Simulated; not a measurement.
## RuRh under changes of volume

One of the cells (13.663 Å³/atom); the others are scaled copies at fixed shape and fractional positions:

```xyz
2
Lattice="2.7094 0.0000 0.0000 -1.3547 2.3464 0.0000 0.0000 0.0000 4.2984" Properties=species:S:1:pos:R:3 pbc="T T T"
Rh    1.3547    0.7821    0.0000
Ru    0.0000    0.0000    2.1492
```

The cell comes from a database or a generator and needn't be the stable form of this composition.

* Program: an electronic-structure code
* Functional: r2SCAN
* Potentials or basis: built-in PAW
* Cutoff: 500 eV (not typed: the program's choice for these potentials)
* k mesh: 11 × 11 × 6
* Occupations: fermi-dirac, width 0.05 eV
* Spin: no spin polarisation

| volume (Å³/atom) | energy over the lowest point (meV/atom) | pressure (GPa) |
| --- | --- | --- |
| 12.843 | 44.35 | 20.4 |
| 13.117 | ? | ? |
| 13.390 | 2.58 | 4.9 |
| 13.663 | 0.00 | -1.6 |
| 13.937 | 7.80 | -7.3 |
| 14.210 | 24.80 | -12.4 |
| 14.483 | 49.92 | -16.9 |

**Question.** What does the run at 13.117 Å³/atom give?

**Answer.** Energy over the lowest point 16.86 meV/atom; pressure 12.2 GPa.

Worked out: A Birch-Murnaghan fit of order 3 (a polynomial in V^(-2/3)) to the other rows has its minimum at 13.59 Å³/atom with B0 = V·E''(V) = 312 GPa and B' = 4.9 at fixed shape and positions, which overstates the stiffness. It gives 16.83 meV/atom at 13.117 Å³/atom, against the run's 16.86, and -dE/dV = 12.1 GPa, against 12.2.

Energies are extrapolated to zero smearing.

Caveats: the PAW data sets come from PBE, with cores solved anew for the run's functional, which leaves a small shift of forces and pressure.

Timing: 7 timed runs behind this (r2SCAN single point; inputs of 2 atoms) took 3 to 4 s of wall time each (median 3.9 s), on 2 threads of Intel Xeon Platinum 8375C (Ice Lake). Launch command: `dft run input.yaml --threads 2 --pin off --max-ram 5632MiB --backend cpu --events-out ev --progress --plain --runs-dir out`. The hosts were shared, so the times are rough. The program was a development build.
